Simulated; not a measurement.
# Hg: energies, forces and stress near the listed structure, part 2 of 2

Aim: see how energy, forces, stress and gap of Hg answer to swapped elements, distortions that keep the symmetry. Nothing is relaxed unless a step says so.

DFT PBE, scalar-relativistic, plane waves, PAW. Earlier steps stand in the parts before.

## Step 6: One element swapped, cell strained: Hg → Zn

Input file input.yaml:

```yaml
crystal:
  lattice:
    - [2.081957235, -1.9496229474, -0.1279459139]
    - [2.081957235, 1.9496229474, -0.1279459139]
    - [-0.499101893, 0.0, 2.6733666736]
  atoms:
    - { symbol: Zn, position: [0.5, 0.5, 0.5] }
basis:
  ecutwfc: 420
kpoints:
  mp_grid: { grid: [14, 14, 16] }
hamiltonian:
  xc: pbe
scf:
  occupations: { method: gaussian, width: 0.1 }
output:
  forces: true
  stress: true
  eigenvalues: true
```

Run with:

```
> dft run input.yaml --threads 1 --pin off --max-ram 1331MiB --backend cpu --events-out ev --progress --plain --runs-dir out
```

What it wrote:

```text
Warning: RAYON_NUM_THREADS=1 ignored (pool sized by the plan → 1); use --threads N
Engine: dft, x86_64-unknown-linux-gnu
Pseudopotentials: kind: paw
Pseudopotential: Zn, paw, valence charge 12, recommended cutoff 420 eV (normal), Zn.paw
Functional definition: PBE
  parameter kappa = 0.804
  parameter beta = 0.06672455060314922
  exchange = pbe_x(kappa = kappa, mu = beta*pi^2/3)
  correlation = pbe_c(beta = beta)
Crystal: 1 atoms, lattice volume = 21.454 Å³
Basis set: ecut = 420 eV, 411 PW (Γ), exchange–correlation on 40×40×40 points (8 copies of the dense FFT grid, shifted against one another)
Bands: 10, of which v1, the nominal top of the filled ones, is band 6 counted from 1 (5 counted from 0)
Symmetry: 4 space group operations
Space group: C2/m (ITA 12), of the structure as read, at distance tolerance 2.8e-5 Å
k-points: 849 of 3136
Non-local potential: Zn, projectors of the file, l = 0: 2, l = 1: 2, l = 2: 3, l = 3: 1
PAW form: soft (Blöchl's): semilocal exchange-correlation on the pseudo side does not see the compensation charge
PAW one-centre angular grid: Zn, 590 points (default); XC on 64 Gauss nodes
Initial density: superposition of atomic densities (neutral atoms: chi_scale 0, normalization atom), corrected by the library's trained network
Initial wavefunctions: pseudopotential atomic-orbital guess
Functional: x = pbe(κ = 0.804, μ = 0.2195149727645171), c = pbe(β = 0.06672455060314922)
SCF iter   1: F=—  HF=-3318.755748 eV  |F-HF|=—  |Δ(HF+E_count)|=         —  Δρ=3.20e-3  dr2=1.26e-3  ethr=1.77e-3  ⟨swp⟩=5.3  Hψ=54243  notcnv=0
preconditioner: auto → none  [metal: Δε(μ)=0.003 eV  Ē_g=14.746 eV  σ=0.100 eV  W_gap=0.01  n_scr=6 (ndim 8)  ℏωp=27.8 eV  f_vac=0.000  D(μ)=0.32/eV (n_scr^D=0)  sad-step TF]
SCF iter   2: F=—  HF=-3318.755598 eV  |F-HF|=—  |Δ(HF+E_count)|=   1.49e-4  Δρ=1.25e-3  dr2=2.35e-4  ethr=1.05e-5  ⟨swp⟩=2.0  Hψ=19813  notcnv=0
SCF iter   3: F=—  HF=-3318.755413 eV  |F-HF|=—  |Δ(HF+E_count)|=   1.86e-4  Δρ=3.50e-4  dr2=3.27e-5  ethr=1.96e-6  ⟨swp⟩=2.0  Hψ=12821  notcnv=0
SCF iter   4: F=—  HF=-3318.755414 eV  |F-HF|=—  |Δ(HF+E_count)|=   1.79e-6  Δρ=1.90e-4  dr2=4.16e-6  ethr=2.72e-7  ⟨swp⟩=2.0  Hψ=13483  notcnv=0
iter 5 did not close the SCF: its close was put off for the readings that it lacked (scf_convergence_deferred on its scf_iter line)
SCF iter   5: F=-3318.755413 eV  HF=-3318.755413 eV  |F-HF|=3.14e-8  |Δ(HF+E_count)|=   1.25e-6  Δρ=1.63e-5  dr2=2.89e-8  ethr=3.46e-8  ⟨swp⟩=2.0  Hψ=12745  notcnv=0
SCF iter   6: F=-3318.755413 eV  HF=-3318.755413 eV  |F-HF|=6.45e-8  |Δ(HF+E_count)|=   5.83e-8  Δρ=2.17e-5  dr2=5.64e-8  ethr=2.41e-10  ⟨swp⟩=2.4  Hψ=31363  notcnv=0
SCF 1 converged in 6 iterations: F = -3318.755413 eV  dr2 = 5.64e-8
SCF converged after 6 iterations
Free energy (F): -3318.755413 eV
Harris-Foulkes:  -3318.755413 eV  (|F-HF|=6.45e-8)
Internal energy: -3318.753823 eV  (E = F + TS)
E sigma→0 (E₀):  -3318.754618 eV
Entropy (-TS):   -0.001590 eV (-1.590 meV/atom)
Fermi energy:    6.514579 eV
--- Per-component energies (eV) ---
  E_band       = 2.942490
  E_kinetic    = 129.158968
  E_local      = -1778.747687  (includes V_loc(G=0)·N_el)
  E_nonlocal   = 611.727465
  E_hartree    = 742.462525
  E_xc         = -136.131712
  E_vxc        = -50.384062  (∫ρ·V_xc dr)
  E_paw        = -1825.910198  (= ΣΔE_a)
  E_vpaw       = -393.749880  (= ΣTr[D̂ρ^β])
  E_aug_tail   = -0.000356  (compensation charges beyond the density's cutoff)
  E_ewald      = -1061.312827
  E_smearing   = -0.001590  (= −TS)
  E_closure    = 0.000000  (closes the sum)
  Σ components = -3318.755413   (vs F -3318.755413, Δ=0.00e0)
--- Forces (eV/Å), atoms counted from 1 ---
  atom   1  Zn    -0.00000000     0.00000000     0.00000000
  max |Σ_I F_I| component: 6.31e-30 eV/Å
--- Stress (GPa, compression-positive) ---
       -5.642084      -0.000000      -0.593707
       -0.000000      -6.291809       0.000000
       -0.593707       0.000000      -5.456608
  P = ⅓ Tr σ = -5.7968 GPa (-57.968 kbar)
--- Band table (eV; the first three rows and the last of 849) ---
  k-point 0: bands = ["-1.4184", "-0.8224", "-0.8052", "-0.0996", "-0.0752", "-0.0637", "16.9577", "17.0433", "19.5829", "19.8695"]
  k-point 1: bands = ["-1.3272", "-0.8096", "-0.8017", "-0.1022", "-0.0852", "-0.0691", "16.9908", "17.0532", "18.1375", "19.9961"]
  k-point 2: bands = ["-1.0622", "-0.7922", "-0.7663", "-0.1145", "-0.1132", "-0.0775", "15.8023", "17.0953", "17.3130", "20.3675"]
  k-point 848: bands = ["-0.7475", "-0.6749", "-0.5277", "0.0957", "0.1692", "8.9143", "11.3942", "12.3496", "13.2412", "16.3423"]
```

It took 20 s on 1 thread of an x86-64 CPU, shared host; peak memory 0.49 GiB.

## Step 7: Substitution of an element, cell strained: Hg → Zn, first probe

What differs from the listed cell: Zn takes all sites of Hg, and lengths are scaled by 0.955 as a first guess of the size; strain xx, yy, zz, yz, xz, xy = +3.2, -0.2, +2.4, +0.0, +1.6, +0.0 %.

Input file input.yaml:

```yaml
crystal:
  lattice:
    - [2.2011175294, -1.9495643615, 0.0351211534]
    - [2.2011175294, 1.9495643615, 0.0351211534]
    - [-0.2958159393, 0.0, 2.9669740739]
  atoms:
    - { symbol: Zn, position: [0.5, 0.5, 0.5] }
basis:
  ecutwfc: 420
kpoints:
  mp_grid: { grid: [6, 6, 6] }
hamiltonian:
  xc: pbe
scf:
  occupations: { method: gaussian, width: 0.1 }
output:
  forces: true
  stress: true
  eigenvalues: true
```

Run with:

```
> dft run input.yaml --threads 1 --pin off --max-ram 1331MiB --backend cpu --events-out ev --progress --plain --runs-dir out
```

What it wrote:

```text
Warning: RAYON_NUM_THREADS=1 ignored (pool sized by the plan → 1); use --threads N
Engine: dft, x86_64-unknown-linux-gnu
Pseudopotentials: kind: paw
Pseudopotential: Zn, paw, valence charge 12, recommended cutoff 420 eV (normal), Zn.paw
Functional definition: PBE
  parameter kappa = 0.804
  parameter beta = 0.06672455060314922
  exchange = pbe_x(kappa = kappa, mu = beta*pi^2/3)
  correlation = pbe_c(beta = beta)
Crystal: 1 atoms, lattice volume = 25.504 Å³
Basis set: ecut = 420 eV, 493 PW (Γ), exchange–correlation on 40×40×40 points (8 copies of the dense FFT grid, shifted against one another)
Bands: 10, of which v1, the nominal top of the filled ones, is band 6 counted from 1 (5 counted from 0)
Symmetry: 4 space group operations
Space group: C2/m (ITA 12), of the structure as read, at distance tolerance 2.9e-5 Å
k-points: 68 of 216
Non-local potential: Zn, projectors of the file, l = 0: 2, l = 1: 2, l = 2: 3, l = 3: 1
PAW form: soft (Blöchl's): semilocal exchange-correlation on the pseudo side does not see the compensation charge
PAW one-centre angular grid: Zn, 590 points (default); XC on 64 Gauss nodes
Initial density: superposition of atomic densities (neutral atoms: chi_scale 0, normalization atom), corrected by the library's trained network
Initial wavefunctions: pseudopotential atomic-orbital guess
Functional: x = pbe(κ = 0.804, μ = 0.2195149727645171), c = pbe(β = 0.06672455060314922)
SCF iter   1: F=—  HF=-3318.638793 eV  |F-HF|=—  |Δ(HF+E_count)|=         —  Δρ=2.66e-3  dr2=8.75e-4  ethr=1.77e-3  ⟨swp⟩=5.3  Hψ=4292  notcnv=0
preconditioner: auto → none  [insulator: Δε(μ)=0.207 eV  Ē_g=13.701 eV  σ=0.100 eV  W_gap=0.53  n_scr=6 (ndim 8)  ℏωp=25.5 eV  f_vac=0.000  D(μ)=0.13/eV (n_scr^D=0)  ε∞_Penn≈4.5]
SCF iter   2: F=—  HF=-3318.638761 eV  |F-HF|=—  |Δ(HF+E_count)|=   3.13e-5  Δρ=8.72e-4  dr2=3.04e-4  ethr=7.29e-6  ⟨swp⟩=2.1  Hψ=1566  notcnv=0
SCF iter   3: F=—  HF=-3318.638670 eV  |F-HF|=—  |Δ(HF+E_count)|=   9.16e-5  Δρ=9.50e-4  dr2=1.01e-4  ethr=2.53e-6  ⟨swp⟩=2.0  Hψ=1065  notcnv=0
SCF iter   4: F=—  HF=-3318.638658 eV  |F-HF|=—  |Δ(HF+E_count)|=   1.18e-5  Δρ=3.27e-4  dr2=1.47e-5  ethr=8.39e-7  ⟨swp⟩=1.9  Hψ=951  notcnv=0
SCF iter   5: F=—  HF=-3318.638658 eV  |F-HF|=—  |Δ(HF+E_count)|=   1.22e-7  Δρ=7.19e-5  dr2=8.11e-7  ethr=1.23e-7  ⟨swp⟩=2.0  Hψ=1007  notcnv=0
SCF iter   6: F=-3318.638658 eV  HF=-3318.638658 eV  |F-HF|=9.37e-9  |Δ(HF+E_count)|=   2.46e-7  Δρ=6.39e-6  dr2=4.53e-9  ethr=8.33e-10  ⟨swp⟩=3.6  Hψ=2891  notcnv=0
SCF 1 converged in 6 iterations: F = -3318.638658 eV  dr2 = 4.53e-9
SCF converged after 6 iterations
Free energy (F): -3318.638658 eV
Harris-Foulkes:  -3318.638658 eV  (|F-HF|=9.37e-9)
Internal energy: -3318.637994 eV  (E = F + TS)
E sigma→0 (E₀):  -3318.638326 eV
Entropy (-TS):   -0.000663 eV (-0.663 meV/atom)
Fermi energy:    4.695309 eV
--- Per-component energies (eV) ---
  E_band       = -15.015677
  E_kinetic    = 128.387169
  E_local      = -1882.583187  (includes V_loc(G=0)·N_el)
  E_nonlocal   = 612.552515
  E_hartree    = 785.580921
  E_xc         = -135.389777
  E_vxc        = -49.355721  (∫ρ·V_xc dr)
  E_paw        = -1826.722985  (= ΣΔE_a)
  E_vpaw       = -395.174545  (= ΣTr[D̂ρ^β])
  E_aug_tail   = -0.000373  (compensation charges beyond the density's cutoff)
  E_ewald      = -1000.462278
  E_smearing   = -0.000663  (= −TS)
  E_closure    = -0.000000  (closes the sum)
  Σ components = -3318.638658   (vs F -3318.638658, Δ=0.00e0)
--- Forces (eV/Å), atoms counted from 1 ---
  atom   1  Zn    -0.00000000     0.00000000     0.00000000
  max |Σ_I F_I| component: 6.31e-30 eV/Å
--- Stress (GPa, compression-positive) ---
       -7.806076      -0.000000       0.432306
       -0.000000      -6.452255       0.000000
        0.432306       0.000000      -7.028452
  P = ⅓ Tr σ = -7.0956 GPa (-70.956 kbar)
--- Band table (eV; the first three rows and the last of 68) ---
  k-point 0: bands = ["-2.2499", "-2.2445", "-2.1329", "-1.6793", "-1.6713", "-1.6589", "14.2436", "14.7053", "15.1406", "17.1878"]
  k-point 1: bands = ["-2.2319", "-2.2087", "-1.7185", "-1.7128", "-1.6804", "-1.5913", "10.3587", "15.1625", "15.5730", "18.0863"]
  k-point 2: bands = ["-2.2075", "-2.1291", "-1.7947", "-1.7700", "-1.6603", "-0.1113", "6.0986", "16.3719", "16.7723", "19.3275"]
  k-point 67: bands = ["-2.1311", "-2.0893", "-2.0539", "-1.5216", "-1.5036", "8.0179", "9.4725", "9.6683", "10.2374", "13.3380"]
```

Wall time 2.2 s (1 thread of an x86-64 CPU, shared host); peak memory 0.3 GiB.

## Step 8: Substitution of an element, cell strained: Hg → Zn

Edit input.yaml of step 7 so:

```diff
@@ -10,3 +10,3 @@
 kpoints:
-  mp_grid: { grid: [6, 6, 6] }
+  mp_grid: { grid: [14, 14, 14] }
 hamiltonian:
```

Run with:

```
> dft run input.yaml --threads 1 --pin off --max-ram 1331MiB --backend cpu --events-out ev --progress --plain --runs-dir out
```

What it wrote:

```text
Warning: RAYON_NUM_THREADS=1 ignored (pool sized by the plan → 1); use --threads N
Engine: dft, x86_64-unknown-linux-gnu
Pseudopotentials: kind: paw
Pseudopotential: Zn, paw, valence charge 12, recommended cutoff 420 eV (normal), Zn.paw
Functional definition: PBE
  parameter kappa = 0.804
  parameter beta = 0.06672455060314922
  exchange = pbe_x(kappa = kappa, mu = beta*pi^2/3)
  correlation = pbe_c(beta = beta)
Crystal: 1 atoms, lattice volume = 25.504 Å³
Basis set: ecut = 420 eV, 493 PW (Γ), exchange–correlation on 40×40×40 points (8 copies of the dense FFT grid, shifted against one another)
Bands: 10, of which v1, the nominal top of the filled ones, is band 6 counted from 1 (5 counted from 0)
Symmetry: 4 space group operations
Space group: C2/m (ITA 12), of the structure as read, at distance tolerance 2.9e-5 Å
k-points: 744 of 2744
Non-local potential: Zn, projectors of the file, l = 0: 2, l = 1: 2, l = 2: 3, l = 3: 1
PAW form: soft (Blöchl's): semilocal exchange-correlation on the pseudo side does not see the compensation charge
PAW one-centre angular grid: Zn, 590 points (default); XC on 64 Gauss nodes
Initial density: superposition of atomic densities (neutral atoms: chi_scale 0, normalization atom), corrected by the library's trained network
Initial wavefunctions: pseudopotential atomic-orbital guess
Functional: x = pbe(κ = 0.804, μ = 0.2195149727645171), c = pbe(β = 0.06672455060314922)
SCF iter   1: F=—  HF=-3318.589951 eV  |F-HF|=—  |Δ(HF+E_count)|=         —  Δρ=2.31e-3  dr2=5.92e-4  ethr=1.77e-3  ⟨swp⟩=5.3  Hψ=47283  notcnv=0
preconditioner: auto → none  [metal: Δε(μ)=0.031 eV  Ē_g=13.697 eV  σ=0.100 eV  W_gap=0.18  n_scr=6 (ndim 8)  ℏωp=25.5 eV  f_vac=0.000  D(μ)=0.42/eV (n_scr^D=0)  sad-step TF]
SCF iter   2: F=—  HF=-3318.589895 eV  |F-HF|=—  |Δ(HF+E_count)|=   5.60e-5  Δρ=7.32e-4  dr2=1.71e-4  ethr=4.93e-6  ⟨swp⟩=2.0  Hψ=17439  notcnv=0
SCF iter   3: F=—  HF=-3318.589798 eV  |F-HF|=—  |Δ(HF+E_count)|=   9.67e-5  Δρ=4.07e-4  dr2=3.18e-5  ethr=1.42e-6  ⟨swp⟩=2.0  Hψ=11140  notcnv=0
SCF iter   4: F=—  HF=-3318.589813 eV  |F-HF|=—  |Δ(HF+E_count)|=   1.51e-5  Δρ=2.74e-4  dr2=9.82e-6  ethr=2.65e-7  ⟨swp⟩=2.0  Hψ=11798  notcnv=0
SCF iter   5: F=—  HF=-3318.589809 eV  |F-HF|=—  |Δ(HF+E_count)|=   3.97e-6  Δρ=4.39e-5  dr2=3.19e-7  ethr=8.18e-8  ⟨swp⟩=2.0  Hψ=11095  notcnv=0
SCF iter   6: F=-3318.589809 eV  HF=-3318.589809 eV  |F-HF|=7.35e-8  |Δ(HF+E_count)|=   7.96e-8  Δρ=1.96e-5  dr2=5.56e-8  ethr=8.33e-10  ⟨swp⟩=5.8  Hψ=37385  notcnv=0
SCF 1 converged in 6 iterations: F = -3318.589809 eV  dr2 = 5.56e-8
SCF converged after 6 iterations
Free energy (F): -3318.589809 eV
Harris-Foulkes:  -3318.589809 eV  (|F-HF|=7.35e-8)
Internal energy: -3318.587729 eV  (E = F + TS)
E sigma→0 (E₀):  -3318.588769 eV
Entropy (-TS):   -0.002080 eV (-2.080 meV/atom)
Fermi energy:    4.853341 eV
--- Per-component energies (eV) ---
  E_band       = -14.733851
  E_kinetic    = 128.515821
  E_local      = -1882.751741  (includes V_loc(G=0)·N_el)
  E_nonlocal   = 612.438713
  E_hartree    = 785.701420
  E_xc         = -135.451736
  E_vxc        = -49.429207  (∫ρ·V_xc dr)
  E_paw        = -1826.577554  (= ΣΔE_a)
  E_vpaw       = -394.923109  (= ΣTr[D̂ρ^β])
  E_aug_tail   = -0.000373  (compensation charges beyond the density's cutoff)
  E_ewald      = -1000.462278
  E_smearing   = -0.002080  (= −TS)
  E_closure    = -0.000000  (closes the sum)
  Σ components = -3318.589809   (vs F -3318.589809, Δ=0.00e0)
--- Forces (eV/Å), atoms counted from 1 ---
  atom   1  Zn     0.00000000     0.00000000    -0.00000000
  max |Σ_I F_I| component: 6.31e-30 eV/Å
--- Stress (GPa, compression-positive) ---
       -6.290074      -0.000000       0.064827
       -0.000000      -6.639789       0.000000
        0.064827       0.000000      -6.257502
  P = ⅓ Tr σ = -6.3958 GPa (-63.958 kbar)
--- Band table (eV; the first three rows and the last of 744) ---
  k-point 0: bands = ["-2.2286", "-2.2243", "-2.1232", "-1.6579", "-1.6504", "-1.6365", "14.2512", "14.7111", "15.1487", "17.1964"]
  k-point 1: bands = ["-2.2218", "-2.2204", "-2.0301", "-1.6657", "-1.6528", "-1.6395", "13.0123", "14.7968", "15.2156", "17.7519"]
  k-point 2: bands = ["-2.2148", "-2.1977", "-1.7618", "-1.6875", "-1.6661", "-1.6306", "11.0312", "15.0493", "15.4630", "17.9832"]
  k-point 743: bands = ["-2.1093", "-2.0692", "-2.0332", "-1.4980", "-1.4825", "8.0254", "9.4832", "9.6764", "10.2435", "13.3483"]
```

Run time: 19 s. Hardware: 1 thread of an x86-64 CPU, shared host; peak memory 0.49 GiB.

## Step 9: All points side by side

This closing draws on all 2 parts.

```
step                                                case  energy (meV/atom)  pressure (GPa)  largest force (eV/Å)  gap on the mesh (eV)
   2                     a change within the space group               +0.0             4.5                  0.00                  0.00
   4         one element swapped, cell strained: Hg → Mg                n/a            -1.3                  0.00                  0.00
   6         one element swapped, cell strained: Hg → Zn                n/a            -5.8                  0.00                  0.00
   8  substitution of an element, cell strained: Hg → Zn                n/a            -6.4                  0.00                  0.00
```

Energies are counted from step 2, with the smearing taken to zero. Other atoms or functionals have another zero of energy (n/a). A gap of 0.00 means none on the mesh at this level.

**Reading.** The runs treat Hg without spin-orbit coupling.
